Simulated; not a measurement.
# Ionising indium step by step, In to In¹⁶⁺

Wanted: the ionisation ladder of indium and its errors against NIST. Each value is a difference of total energies (Δ-SCF).

Program: a radial shooting solver on a logarithmic mesh, Libxc functionals. Level of theory: scalar-relativistic Kohn-Sham, PBE, spin-polarised, spherical densities, finite nucleus; open shells are filled with parallel spins first. These are calculated values, not measurements, unless marked.

### Step 1. The system

| Item | Value |
| --- | --- |
| element | indium (Z = 49) |
| charges | 0 to 16 |
| first configuration | [Kr] 4d10 5s2 5p1 |
| last configuration | [Ar] 3d10 4s2 4p3 |

The outer shells:

In
```
[Kr] core
4d [↑↓][↑↓][↑↓][↑↓][↑↓]
5s [↑↓]
5p [↑ ][  ][  ]
```

In¹⁶⁺
```
[Ar] core
3d [↑↓][↑↓][↑↓][↑↓][↑↓]
4s [↑↓]
4p [↑ ][↑ ][↑ ]
```

### Step 2. In, [Kr] 4d10 5s2 5p1

Settings of this run:

```text
Z 49
configuration [Kr] 4d10 5s2 5p1
relativity scalar-relativistic
functional pbe,pbe
spin polarised
nucleus finite rms 4.6156 fm
c 137.035999084
```

### Step 3. In⁺, [Kr] 4d10 5s2

Settings of this run:

```text
Z 49
configuration [Kr] 4d10 5s2 5p0 6s0
relativity scalar-relativistic
functional pbe,pbe
spin polarised
nucleus finite rms 4.6156 fm
c 137.035999084
```

### Step 4. In²⁺, [Kr] 4d10 5s1

Settings of this run:

```text
Z 49
configuration [Kr] 4d10 5s1
relativity scalar-relativistic
functional pbe,pbe
spin polarised
nucleus finite rms 4.6156 fm
c 137.035999084
```

### Step 5. In³⁺, [Kr] 4d10

Changes since step 4:

```diff
@@ -1,3 +1,3 @@
 Z 49
-configuration [Kr] 4d10 5s1
+configuration [Kr] 4d10
 relativity scalar-relativistic
```

### Step 6. In⁴⁺, [Kr] 4d9

Changes since step 5:

```diff
@@ -1,3 +1,3 @@
 Z 49
-configuration [Kr] 4d10
+configuration [Kr] 4d9
 relativity scalar-relativistic
```

### Step 7. In⁵⁺, [Kr] 4d8

Changes since step 6:

```diff
@@ -1,3 +1,3 @@
 Z 49
-configuration [Kr] 4d9
+configuration [Kr] 4d8 5s0 5p0
 relativity scalar-relativistic
```

### Step 8. In⁶⁺, [Kr] 4d7

Changes since step 7:

```diff
@@ -1,3 +1,3 @@
 Z 49
-configuration [Kr] 4d8 5s0 5p0
+configuration [Kr] 4d7
 relativity scalar-relativistic
```

### Step 9. In⁷⁺, [Kr] 4d6

Changes since step 8:

```diff
@@ -1,3 +1,3 @@
 Z 49
-configuration [Kr] 4d7
+configuration [Kr] 4d6
 relativity scalar-relativistic
```

### Step 10. In⁸⁺, [Kr] 4d5

Changes since step 9:

```diff
@@ -1,3 +1,3 @@
 Z 49
-configuration [Kr] 4d6
+configuration [Kr] 4d5
 relativity scalar-relativistic
```

### Step 11. In⁹⁺, [Kr] 4d4

Changes since step 10:

```diff
@@ -1,3 +1,3 @@
 Z 49
-configuration [Kr] 4d5
+configuration [Kr] 4d4
 relativity scalar-relativistic
```

### Step 12. In¹⁰⁺, [Kr] 4d3

Changes since step 11:

```diff
@@ -1,3 +1,3 @@
 Z 49
-configuration [Kr] 4d4
+configuration [Kr] 4d3 5s0 5p0
 relativity scalar-relativistic
```

### Step 13. In¹¹⁺, [Kr] 4d2

Settings of this run:

```text
Z 49
configuration [Kr] 4d2 5s0 5p0
relativity scalar-relativistic
functional pbe,pbe
spin polarised
nucleus finite rms 4.6156 fm
c 137.035999084
```

### Step 14. In¹²⁺, [Kr] 4d1

Changes since step 13:

```diff
@@ -1,3 +1,3 @@
 Z 49
-configuration [Kr] 4d2 5s0 5p0
+configuration [Kr] 4d1
 relativity scalar-relativistic
```

### Step 15. In¹³⁺, [Kr]

Changes since step 14:

```diff
@@ -1,3 +1,3 @@
 Z 49
-configuration [Kr] 4d1
+configuration [Kr]
 relativity scalar-relativistic
```

### Step 16. In¹⁴⁺, [Ar] 3d10 4s2 4p5

Changes since step 15:

```diff
@@ -1,3 +1,3 @@
 Z 49
-configuration [Kr]
+configuration [Ar] 3d10 4s2 4p5
 relativity scalar-relativistic
```

### Step 17. In¹⁵⁺, [Ar] 3d10 4s2 4p4

Settings of this run:

```text
Z 49
configuration [Ar] 3d10 4s2 4p4
relativity scalar-relativistic
functional pbe,pbe
spin polarised
nucleus finite rms 4.6156 fm
c 137.035999084
```

### Step 18. In¹⁶⁺, [Ar] 3d10 4s2 4p3

Settings of this run:

```text
Z 49
configuration [Ar] 3d10 4s2 4p3 5s0 4d0
relativity scalar-relativistic
functional pbe,pbe
spin polarised
nucleus finite rms 4.6156 fm
c 137.035999084
```

What does the calculation give? Wanted: for each run, species; configuration; Δ-SCF; −ε(HOMO); NIST; error.

The runs gave:

| species | configuration | Δ-SCF (eV) | −ε(HOMO) (eV) | NIST (eV) | error (%) |
| --- | --- | --- | --- | --- | --- |
| In | [Kr] 4d10 5s2 5p1 | 5.523 | 2.779 | 5.786 (exp.) | -4.5 |
| In⁺ | [Kr] 4d10 5s2 | 18.979 | 14.925 | 18.870 (exp.) | +0.6 |
| In²⁺ | [Kr] 4d10 5s1 | 28.574 | 24.150 | 28.044 (exp.) | +1.9 |
| In³⁺ | [Kr] 4d10 | 56.174 | 47.888 | 55.45 (exp.) | +1.3 |
| In⁴⁺ | [Kr] 4d9 | 73.490 | 64.668 | 69 (semi-emp.) | +6.0 |
| In⁵⁺ | [Kr] 4d8 | 91.784 | 82.500 | 90 (theory) | +2.0 |
| In⁶⁺ | [Kr] 4d7 | 110.93 | 101.24 | 109 (theory) | +1.8 |
| In⁷⁺ | [Kr] 4d6 | 130.82 | 120.79 | 130 (theory) | +0.6 |
| In⁸⁺ | [Kr] 4d5 | 157.67 | 146.87 | 156 (theory) | +1.1 |
| In⁹⁺ | [Kr] 4d4 | 179.80 | 168.65 | 178 (theory) | +1.0 |
| In¹⁰⁺ | [Kr] 4d3 | 202.61 | 191.14 | 201 (theory) | +0.8 |
| In¹¹⁺ | [Kr] 4d2 | 226.02 | 214.26 | 226 (theory) | +0.0 |
| In¹²⁺ | [Kr] 4d1 | 249.99 | 237.97 | 249 (theory) | +0.4 |
| In¹³⁺ | [Kr] | 344.91 | 331.94 | 341 (theory) | +1.1 |
| In¹⁴⁺ | [Ar] 3d10 4s2 4p5 | 371.16 | 358.14 | 368 (theory) | +0.9 |
| In¹⁵⁺ | [Ar] 3d10 4s2 4p4 | 397.35 | 384.40 | 396 (theory) | +0.3 |

What this shows: Reference values: NIST Atomic Spectra Database (exp. measured, semi-emp. semi-empirical, theory a theoretical value adopted there). Per unit of the charge left behind, the cost jumps most at In⁺ ([Kr] 4d10 5s2): from 5.523 to 18.979 eV. There the highest level belongs to another shell. The Δ-SCF values miss the measured or semi-empirical entries by +1.1 % in the signed mean; the largest miss is +6.0 % (In⁴⁺). Minus the highest eigenvalue gives 50 to 97 % of the Δ-SCF value along the ladder. Open shells are spherical and high-spin; term and fine-structure splittings are not resolved. Spin-orbit splitting is averaged out at the scalar-relativistic level.

**Sources of the measured values.**

From NIST Atomic Spectra Database: ionisation energy of In 5.78636 eV; ionisation energy of In⁺ 18.8704 eV; ionisation energy of In²⁺ 28.0441 eV; ionisation energy of In³⁺ 55.45 ± 0.04 eV.

Cost: 17 timed runs behind this took 0.15 to 0.2 s of wall time each (median 0.17 s), on one thread (processor not recorded).
